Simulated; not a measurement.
# ScCuO2: relaxation and properties, part 3 of 4

This session takes ScCuO2 and sets out to find the equilibrium cell, compute bands, density of states and charges and locate the band edges and the effective masses.

DFT PBE+U, scalar-relativistic, plane waves, PAW. Earlier steps stand in the parts before.

## 4. Electronic structure at the relaxed geometry

Input file input.yaml:

```yaml
crystal:
  lattice:
    - [3.2378557372, 0.0, 0.0]
    - [-1.6189278686, 2.8040653222, 0.0]
    - [0.0, 0.0, 11.533074246]
  atoms:
    - { symbol: Sc, position: [0.0, 0.0, 0.5] }
    - { symbol: Sc, position: [0.0, 0.0, 0.0] }
    - { symbol: Cu, position: [0.3333333333, 0.6666666667, 0.25] }
    - { symbol: Cu, position: [0.6666666667, 0.3333333333, 0.75] }
    - { symbol: O, position: [0.3333333333, 0.6666666667, 0.0884519661] }
    - { symbol: O, position: [0.6666666667, 0.3333333333, 0.5884519661] }
    - { symbol: O, position: [0.3333333333, 0.6666666667, 0.4115480339] }
    - { symbol: O, position: [0.6666666667, 0.3333333333, 0.9115480339] }
basis:
  ecutwfc: 420
kpoints:
  mp_grid: { grid: [9, 9, 2] }
  band_path:
    path:
      - [[0.0, 0.0, 0.0], [0.5, 0.0, 0.0], [0.33333333, 0.33333333, 0.0], [0.0, 0.0, 0.0], [0.0, 0.0, 0.5], [0.5, 0.0, 0.5], [0.33333333, 0.33333333, 0.5], [0.0, 0.0, 0.5]]
      - [[0.5, 0.0, 0.5], [0.5, 0.0, 0.0]]
      - [[0.33333333, 0.33333333, 0.5], [0.33333333, 0.33333333, 0.0]]
    npoints: 14
hamiltonian:
  xc: pbe
  hubbard: { sites: [{ species: Cu, l: d, u_eff: 4.0 }] }
scf:
  occupations: { method: gaussian, width: 0.02 }
  n_extra_bands: 20
output:
  forces: true
  stress: true
  eigenvalues: true
  populations: true
  dos: { projected: true, de: 0.02, nscf_kmesh: { grid: [14, 14, 3] } }
  bader: true
  write_density: true
  write_potential: true
  elf: true
  volumetric_format: npy
```

Command:

```console
> dft run input.yaml --threads 4 --pin off --max-ram 10240MiB --backend cpu --events-out ev --progress --plain --runs-dir out
```

The log of the run:

```text
Warning: RAYON_NUM_THREADS=4 ignored (pool sized by the plan → 4); use --threads N
Sc: projections on atomic orbitals take those of the free atom [Ne] 3s2 3p6 3d1 4s2, of charge +0.00 (hamiltonian.pseudopotentials.projection_atoms); the dataset's partial waves leave at most 3.7e-7 of an orbital's norm unspanned inside its sphere
Cu: projections on atomic orbitals take those of the free atom [Ne] 3s2 3p6 3d10 4s1, of charge +0.00 (hamiltonian.pseudopotentials.projection_atoms); the dataset's partial waves leave at most 2.0e-6 of an orbital's norm unspanned inside its sphere
O: projections on atomic orbitals take those of the free atom [He] 2s2 2p4, of charge +0.00 (hamiltonian.pseudopotentials.projection_atoms); the dataset's partial waves leave at most 1.9e-8 of an orbital's norm unspanned inside its sphere
scf.n_extra_bands = 20 over 42 filled bands (N_el = 84.0): the run solves 62 bands
Engine: dft, x86_64-unknown-linux-gnu
Pseudopotentials: kind: paw
Pseudopotential: Sc, paw, valence charge 11, recommended cutoff 420 eV (normal), Sc.paw
Pseudopotential: Cu, paw, valence charge 19, recommended cutoff 420 eV (normal), Cu.paw
Pseudopotential: O, paw, valence charge 6, recommended cutoff 420 eV (normal), O.paw
Functional definition: PBE
  parameter kappa = 0.804
  parameter beta = 0.06672455060314922
  exchange = pbe_x(kappa = kappa, mu = beta*pi^2/3)
  correlation = pbe_c(beta = beta)
Crystal: 8 atoms, lattice volume = 104.711 Å³
Basis set: ecut = 420 eV, 2091 PW (Γ), exchange–correlation on 48×48×160 points (8 copies of the dense FFT grid, shifted against one another)
Bands: 62, of which v1, the nominal top of the filled ones, is band 42 counted from 1 (41 counted from 0)
Symmetry: 24 space group operations
Space group: P63/mmc (ITA 194), of the structure as read, at distance tolerance 4.7e-5 Å
k-points: 24 of 162
Non-local potential: Sc, projectors of the file, l = 0: 3, l = 1: 2, l = 2: 3, l = 3: 1
Non-local potential: Cu, projectors of the file, l = 0: 3, l = 1: 2, l = 2: 3, l = 3: 1
Non-local potential: O, projectors of the file, l = 0: 2, l = 1: 2, l = 2: 1
PAW form: soft (Blöchl's): semilocal exchange-correlation on the pseudo side does not see the compensation charge
PAW one-centre angular grid: Sc, 590 points (default); XC on 64 Gauss nodes
PAW one-centre angular grid: Cu, 590 points (default); XC on 64 Gauss nodes
PAW one-centre angular grid: O, 110 points (default); XC on 64 Gauss nodes
Initial density: superposition of atomic densities (chi_scale 0.1, normalization cell, long waves of neutral atoms under a Hubbard term (reshape's long-wave potential 0.16 eV rms, cloud 2.36 Å wide))
Initial wavefunctions: pseudopotential atomic-orbital guess
Functional: x = pbe(κ = 0.804, μ = 0.2195149727645171), c = pbe(β = 0.06672455060314922)
SCF iter   1: F=—  HF=-19799.868519 eV  |F-HF|=—  |Δ(HF+E_count)|=         —  Δρ=5.76e-2  dr2=2.75e0  ethr=3.10e-3  ⟨swp⟩=4.4  Hψ=4737  notcnv=0  defer=76
preconditioner: auto → Resta (q_TF=auto, 2.630 Å⁻¹)  ε∞=4.1  [insulator: Δε(μ)=3.290 eV  Ē_g=16.424 eV  σ=0.020 eV  W_gap=1.00  n_scr=38 (ndim 8)  ℏωp=29.0 eV  f_vac=0.000  D(μ)=0.00/eV (n_scr^D=0)  ε∞_Penn≈4.1]
SCF iter   2: F=—  HF=-19799.692398 eV  |F-HF|=—  |Δ(HF+E_count)|=   1.76e-1  Δρ=4.22e-2  dr2=1.13e0  ethr=3.10e-3  ⟨swp⟩=2.2  Hψ=2377  notcnv=0  defer=293
SCF iter   3: F=—  HF=-19799.654982 eV  |F-HF|=—  |Δ(HF+E_count)|=   3.74e-2  Δρ=2.07e-2  dr2=3.34e-1  ethr=1.34e-3  ⟨swp⟩=2.0  Hψ=2377  notcnv=0  defer=293
SCF iter   4: F=—  HF=-19799.675853 eV  |F-HF|=—  |Δ(HF+E_count)|=   2.09e-2  Δρ=9.82e-3  dr2=5.96e-2  ethr=3.97e-4  ⟨swp⟩=2.0  Hψ=2078  notcnv=0  defer=292
SCF iter   5: F=—  HF=-19799.697133 eV  |F-HF|=—  |Δ(HF+E_count)|=   2.13e-2  Δρ=3.89e-3  dr2=1.55e-2  ethr=7.10e-5  ⟨swp⟩=2.4  Hψ=2142  notcnv=0  defer=292
SCF iter   6: F=—  HF=-19799.699403 eV  |F-HF|=—  |Δ(HF+E_count)|=   2.27e-3  Δρ=7.50e-4  dr2=6.32e-4  ethr=1.85e-5  ⟨swp⟩=2.0  Hψ=1985  notcnv=0  defer=292
SCF iter   7: F=—  HF=-19799.700145 eV  |F-HF|=—  |Δ(HF+E_count)|=   7.42e-4  Δρ=5.95e-4  dr2=3.21e-4  ethr=7.52e-7  ⟨swp⟩=2.0  Hψ=1718  notcnv=0  defer=292
SCF iter   8: F=—  HF=-19799.700294 eV  |F-HF|=—  |Δ(HF+E_count)|=   1.49e-4  Δρ=9.72e-5  dr2=6.02e-6  ethr=3.82e-7  ⟨swp⟩=2.0  Hψ=1724  notcnv=0  defer=292
SCF iter   9: F=—  HF=-19799.700298 eV  |F-HF|=—  |Δ(HF+E_count)|=   3.78e-6  Δρ=3.01e-5  dr2=6.59e-7  ethr=7.16e-9  ⟨swp⟩=2.0  Hψ=1809  notcnv=0  defer=292
SCF iter  10: F=-19799.700298 eV  HF=-19799.700298 eV  |F-HF|=7.77e-9  |Δ(HF+E_count)|=   2.51e-7  Δρ=2.90e-6  dr2=1.02e-8  ethr=1.19e-10  ⟨swp⟩=12.8  Hψ=9563  notcnv=0
SCF 1 converged in 10 iterations: F = -19799.700298 eV  dr2 = 1.02e-8
NSCF: frozen V_eff on 129 k-points
NSCF: frozen V_eff on 48 k-points
SCF converged after 10 iterations
Free energy (F): -19799.700298 eV
Harris-Foulkes:  -19799.700298 eV  (|F-HF|=7.77e-9)
Internal energy: -19799.700298 eV  (E = F + TS)
E sigma→0 (E₀):  -19799.700298 eV
Fermi energy:    9.827377 eV
--- Per-component energies (eV) ---
  E_band       = -1304.909673
  E_kinetic    = 1827.252629
  E_local      = -13321.265819  (includes V_loc(G=0)·N_el)
  E_nonlocal   = 1148.717109
  E_hartree    = 5623.697230
  E_xc         = -682.872034
  E_vxc        = -865.835173  (∫ρ·V_xc dr)
  E_hubbard    = 0.934326  (on-site DFT+U / exact-exchange correction)
  E_vhub       = -37.089260  (the Hubbard potential's part of the band-sum identity)
  E_paw        = -5882.740026  (= ΣΔE_a)
  E_vpaw       = -1304.096216  (= ΣTr[D̂ρ^β])
  E_aug_tail   = 0.010421  (compensation charges beyond the density's cutoff)
  E_ewald      = -8513.434136
  E_smearing   = -0.000000  (= −TS)
  E_closure    = 0.000000  (closes the sum)
  Σ components = -19799.700298   (vs F -19799.700298, Δ=0.00e0)
--- Forces (eV/Å), atoms counted from 1 ---
  atom   1  Sc    -0.00000000     0.00000000     0.00000000
  atom   2  Sc    -0.00000000     0.00000000     0.00000000
  atom   3  Cu     0.00000000     0.00000000     0.00000000
  atom   4  Cu    -0.00000000    -0.00000000     0.00000000
  atom   5  O      0.00000000     0.00000000     0.00000787
  atom   6  O     -0.00000000    -0.00000000     0.00000787
  atom   7  O      0.00000000     0.00000000    -0.00000787
  atom   8  O      0.00000000    -0.00000000    -0.00000787
  max |Σ_I F_I| component: 8.10e-18 eV/Å
--- Stress (GPa, compression-positive) ---
        0.010332       0.000000       0.000000
        0.000000       0.010332       0.000000
        0.000000       0.000000       0.006433
  P = ⅓ Tr σ = 0.0090 GPa (0.090 kbar)
--- Band table (eV; the first three rows and the last of 24) ---
  k-point 0: bands = ["-101.5065", "-101.5064", "-58.9986", "-58.9986", "-58.8715", "-58.8715", "-58.8715", "-58.8715", "-39.7444", "-39.7438", "-18.5192", "-18.5165", "-18.1730", "-18.1730", "-18.1730", "-18.1730", "-9.4397", "-9.2626", "-8.4119", "-8.1854", "2.6547", "3.9307", "4.2889", "4.5775", "4.5775", "4.9973", "4.9973", "5.6195", "5.6195", "5.7446", "5.7912", "6.0625", "6.2640", "6.2640", "6.2658", "6.2658", "6.9319", "6.9319", "7.0631", "7.0631", "8.0720", "8.0720", "11.2751", "12.4231", "12.4231", "12.4339", "12.4339", "12.7317", "12.9203", "13.2529", "14.9479", "15.3261", "15.3261", "15.4811", "15.4811", "16.0298", "18.2314", "18.4106", "22.3303", "23.1821", "24.5848", "24.5848"]
  k-point 1: bands = ["-101.5064", "-101.5064", "-58.9986", "-58.9986", "-58.8715", "-58.8715", "-58.8715", "-58.8715", "-39.7441", "-39.7441", "-18.5179", "-18.5179", "-18.1730", "-18.1730", "-18.1730", "-18.1730", "-9.3602", "-9.3602", "-8.2900", "-8.2900", "3.0511", "3.0511", "4.7302", "4.7302", "4.7302", "4.7302", "5.3917", "5.3917", "5.7683", "5.7683", "6.1422", "6.1422", "6.1422", "6.1422", "6.2652", "6.2652", "6.2652", "6.2652", "7.7573", "7.7573", "7.7573", "7.7573", "11.9350", "11.9350", "12.4289", "12.4289", "12.4289", "12.4289", "13.0840", "13.0840", "15.4041", "15.4041", "15.4041", "15.4041", "15.5966", "15.5966", "18.2890", "18.2890", "22.7457", "22.7457", "24.6069", "24.6069"]
  k-point 2: bands = ["-101.5064", "-101.5063", "-58.9986", "-58.9986", "-58.8720", "-58.8720", "-58.8716", "-58.8716", "-39.7378", "-39.7373", "-18.5015", "-18.4992", "-18.2447", "-18.2444", "-18.1847", "-18.1846", "-9.3279", "-9.1487", "-8.4574", "-8.2360", "2.7741", "3.9728", "4.0511", "4.3979", "4.6252", "5.0719", "5.2701", "5.4153", "5.5717", "5.7622", "6.0598", "6.1606", "6.2241", "6.2671", "6.3047", "6.3149", "6.8299", "6.9505", "6.9602", "7.0486", "7.8735", "7.9895", "11.4609", "12.1762", "12.4039", "12.5851", "12.6024", "12.7546", "12.9950", "13.2456", "14.9721", "15.2988", "15.3174", "15.3241", "15.4525", "16.7623", "18.4418", "18.9832", "22.4313", "22.5505", "22.6917", "23.2722"]
  k-point 23: bands = ["-101.5060", "-101.5060", "-58.9982", "-58.9982", "-58.8743", "-58.8743", "-58.8743", "-58.8743", "-39.6802", "-39.6802", "-18.5560", "-18.5560", "-18.5548", "-18.5548", "-18.3437", "-18.3437", "-8.6110", "-8.6110", "-8.4179", "-8.4179", "3.7319", "3.7319", "4.4169", "4.4169", "4.5045", "4.5045", "4.6356", "4.6356", "5.5443", "5.5443", "5.6288", "5.6288", "6.3869", "6.3869", "6.4454", "6.4454", "7.1207", "7.1207", "7.6168", "7.6168", "8.3794", "8.3794", "12.1806", "12.1806", "13.0762", "13.0762", "13.1416", "13.1416", "14.1280", "14.1280", "14.7517", "14.7517", "14.9151", "14.9151", "15.4351", "15.4351", "17.2533", "17.2533", "20.8624", "20.8624", "21.1665", "21.1665"]
Occupation matrices written to <dir>
--- Löwdin populations: 8 sites ---
  site symbol       q [e]
     0     Sc      9.8376
     1     Sc      9.8376
     2     Cu     18.4334
     3     Cu     18.4334
     4      O      6.7989
     5      O      6.7989
     6      O      6.7989
     7      O      6.7989
  spilling = 0.003124 (of n_electrons = 84.000000)
--- Bader charges: 8 sites ---
  site symbol  charge [e]  shift [e]
     0     Sc      2.0369     0.0006
     1     Sc      2.0369     0.0006
     2     Cu      0.5279     0.0047
     3     Cu      0.5279     0.0047
     4      O     -1.2824     0.0027
     5      O     -1.2824     0.0027
     6      O     -1.2824     0.0027
     7      O     -1.2824     0.0027
  estimated error of the sums over rays = 5.3e-4 e
```

Wall time 22 s (4 threads of an x86-64 CPU, shared host); peak memory 1.1 GiB.

Per atom:

| atom | Löwdin electrons | Bader charge (e) | Bader volume (Å³) |
| --- | --- | --- | --- |
| Sc1 | 9.84 | +2.04 | 8.7 |
| Sc2 | 9.84 | +2.04 | 8.7 |
| Cu3 | 18.43 | +0.53 | 17.0 |
| Cu4 | 18.43 | +0.53 | 17.0 |
| O5 | 6.80 | -1.28 | 13.4 |
| O6 | 6.80 | -1.28 | 13.4 |
| O7 | 6.80 | -1.28 | 13.4 |
| O8 | 6.80 | -1.28 | 13.4 |

The Löwdin counts miss 0.26 of the 84 electrons, which the atomic orbitals do not span, so they are no charges.

bands.tsv at the labelled points (eV, zero at the valence-band top; the bands nearest the gap):

```tsv
point	band 39	band 40	band 41	band 42	band 43	band 44	band 45	band 46
Γ	-1.32	-1.32	-0.31	-0.31	2.90	4.04	4.04	4.05
M	-0.74	-0.72	-0.24	-0.03	3.04	3.67	4.20	4.38
K	-1.18	-0.50	-0.02	-0.02	3.58	4.08	4.69	4.69
Γ	-1.32	-1.32	-0.31	-0.31	2.90	4.04	4.04	4.05
A	-0.62	-0.62	-0.62	-0.62	3.56	3.56	4.05	4.05
L	-0.92	-0.92	-0.07	-0.07	3.28	3.28	4.35	4.35
H	-0.76	-0.76	0.00	0.00	3.80	3.80	4.70	4.70
A	-0.62	-0.62	-0.62	-0.62	3.56	3.56	4.05	4.05
L	-0.92	-0.92	-0.07	-0.07	3.28	3.28	4.35	4.35
M	-0.74	-0.72	-0.24	-0.03	3.04	3.67	4.20	4.38
H	-0.76	-0.76	0.00	0.00	3.80	3.80	4.70	4.70
K	-1.18	-0.50	-0.02	-0.02	3.58	4.08	4.69	4.69
```

Highest filled and lowest empty level along the path:

```
distance (1/Å)  highest filled (eV)  lowest empty (eV)
          0.00                -0.31               2.90
          0.32                -0.44               3.19
          0.64                -0.64               3.15
          0.96                -0.12               3.08
          1.21                -0.03               3.07
          1.40                -0.03               3.27
          1.58                -0.02               3.51
          1.77                -0.02               3.58
          2.14                -0.16               3.65
          2.51                -0.67               3.34
          2.88                -0.36               3.00
          3.10                -0.31               2.91
          3.18                -0.37               3.04
          3.26                -0.47               3.26
          3.33                -0.62               3.56
          3.65                -0.73               3.51
          3.97                -0.88               3.38
          4.29                -0.19               3.30
          4.55                -0.07               3.31
          4.73                -0.05               3.50
          4.92                -0.02               3.73
          5.10                 0.00               3.80
          5.47                -0.24               3.72
          5.84                -0.89               3.48
          6.21                -0.67               3.55
          6.41                -0.07               3.25
          6.49                -0.05               3.15
          6.57                -0.04               3.07
          6.65                -0.03               3.04
          6.71                 0.00               3.75
          6.78                -0.01               3.66
          6.86                -0.01               3.60
          6.94                -0.02               3.58
```

Counts of states by energy window (eV from the valence-band top), total and by projection:

| from | to | total | Sc 3d | Cu 4s | Cu 3d | O 2p |
| --- | --- | --- | --- | --- | --- | --- |
| -5 | -4 | 6.05 | 0.56 | 0.16 | 1.25 | 3.86 |
| -4 | -3 | 8.68 | 0.82 | 0.07 | 2.16 | 5.36 |
| -3 | -2 | 12.49 | 0.49 | 0.24 | 6.13 | 5.40 |
| -2 | -1 | 8.73 | 0.32 | 0.21 | 6.11 | 2.00 |
| -1 | 0 | 6.82 | 0.19 | 0.41 | 3.53 | 2.58 |
| 0 | 1 | 0.00 | 0.00 | 0.00 | 0.00 | 0.00 |
| 1 | 2 | 0.00 | 0.00 | 0.00 | 0.00 | 0.00 |
| 2 | 3 | 0.00 | 0.00 | 0.00 | 0.00 | 0.00 |
| 3 | 4 | 4.18 | 2.00 | 0.71 | 0.25 | 0.42 |
| 4 | 5 | 9.49 | 7.26 | 0.37 | 0.13 | 0.94 |
| 5 | 6 | 2.33 | 1.66 | 0.07 | 0.01 | 0.07 |
| 6 | 7 | 6.96 | 4.50 | 0.20 | 0.02 | 0.98 |
| 7 | 8 | 2.87 | 1.15 | 0.39 | 0.03 | 0.47 |

A further 41 or so states lie below the table's range.

Density in a lattice plane of the grid's cell (edges 3.24 and 11.53 Å, at 0.333 of the third edge), which holds Cu and O.

Values in e/Å³, 12 rows by 6 columns:
```
 0.26  0.09  0.27  2.64  7.17  2.59
 0.11  0.05  0.11  0.43  0.86  0.43
 0.21  0.09  0.25  7.10 54.83  6.49
 0.11  0.05  0.11  0.43  0.86  0.43
 0.26  0.09  0.27  2.64  7.17  2.59
 0.28  0.54  0.25  0.21  0.30  0.21
 0.26  0.50  0.27  0.08  0.04  0.07
 0.11  0.16  0.11  0.05  0.03  0.05
 0.23  0.47  0.24  0.09  0.05  0.08
 0.11  0.16  0.11  0.05  0.03  0.05
 0.26  0.50  0.27  0.08  0.04  0.07
 0.28  0.54  0.25  0.21  0.30  0.21
```
Columns run along the first of these edges and rows up along the second, over one cell in 6 and 12 even steps from the bottom left corner. Atoms in the plane (fractional): Cu at (0.67, 0.75), O at (0.67, 0.59), O at (0.67, 0.91).

ELF in the same plane.

Ten even steps from '0' (0.02) to '9' (0.88):
```
101988
505949
102575
101121
101393
101121
102575
505949
101988
020252
121000
565000
132000
111000
111101
111000
132000
565000
121000
020252
```
Columns run along the first of these edges and rows up along the second, over one cell in 6 and 20 even steps from the bottom left corner. Atoms in the plane (fractional): Cu at (0.67, 0.75), O at (0.67, 0.59), O at (0.67, 0.91).

Both are smooth fields of the valence electrons: close to the nuclei they are not physical.

Maxima of ELF outside the ion cores: 0.84 in the shell around O, 0.6 Å from O; 0.84 beside O, off the lines to its neighbours, 0.7 Å from O.

## 5. Seeking the band edges over the whole zone

Input file input.yaml:

```yaml
crystal:
  lattice:
    - [3.2378557372, 0.0, 0.0]
    - [-1.6189278686, 2.8040653222, 0.0]
    - [0.0, 0.0, 11.533074246]
  atoms:
    - { symbol: Sc, position: [0.0, 0.0, 0.5] }
    - { symbol: Sc, position: [0.0, 0.0, 0.0] }
    - { symbol: Cu, position: [0.3333333333, 0.6666666667, 0.25] }
    - { symbol: Cu, position: [0.6666666667, 0.3333333333, 0.75] }
    - { symbol: O, position: [0.3333333333, 0.6666666667, 0.0884519661] }
    - { symbol: O, position: [0.6666666667, 0.3333333333, 0.5884519661] }
    - { symbol: O, position: [0.3333333333, 0.6666666667, 0.4115480339] }
    - { symbol: O, position: [0.6666666667, 0.3333333333, 0.9115480339] }
basis:
  ecutwfc: 420
kpoints:
  mp_grid: { grid: [9, 9, 2] }
  band_path: { path: [VBM, CBM], npoints: 2 }
hamiltonian:
  xc: pbe
  hubbard: { sites: [{ species: Cu, l: d, u_eff: 4.0 }] }
scf:
  occupations: { method: gaussian, width: 0.02 }
output:
  forces: false
  stress: false
  eigenvalues: true
checkpoint:
  read: start.run
  write: ck
  compress: false
  write_wavefunctions: false
  write_every: 100000
```

Command:

```console
> dft run input.yaml --threads 4 --pin off --max-ram 10240MiB --backend cpu --events-out ev --progress --plain --runs-dir out
```

The log of the run (excerpt; [...] marks lines left out):

```text
[...]
SCF converged after 2 iterations
Free energy (F): -19799.700292 eV
[...]
E sigma→0 (E₀):  -19799.700292 eV
Fermi energy:    9.827494 eV
[...]
--- Band table (eV; the first three rows and the last of 24) ---
[...]
Occupation matrices written to <dir>
```

Wall time 5.1 s (4 threads of an x86-64 CPU, shared host); peak memory 0.58 GiB.

start.run is the saved state of the run that this one goes on from.

(Part 3 of 4 ends here.)
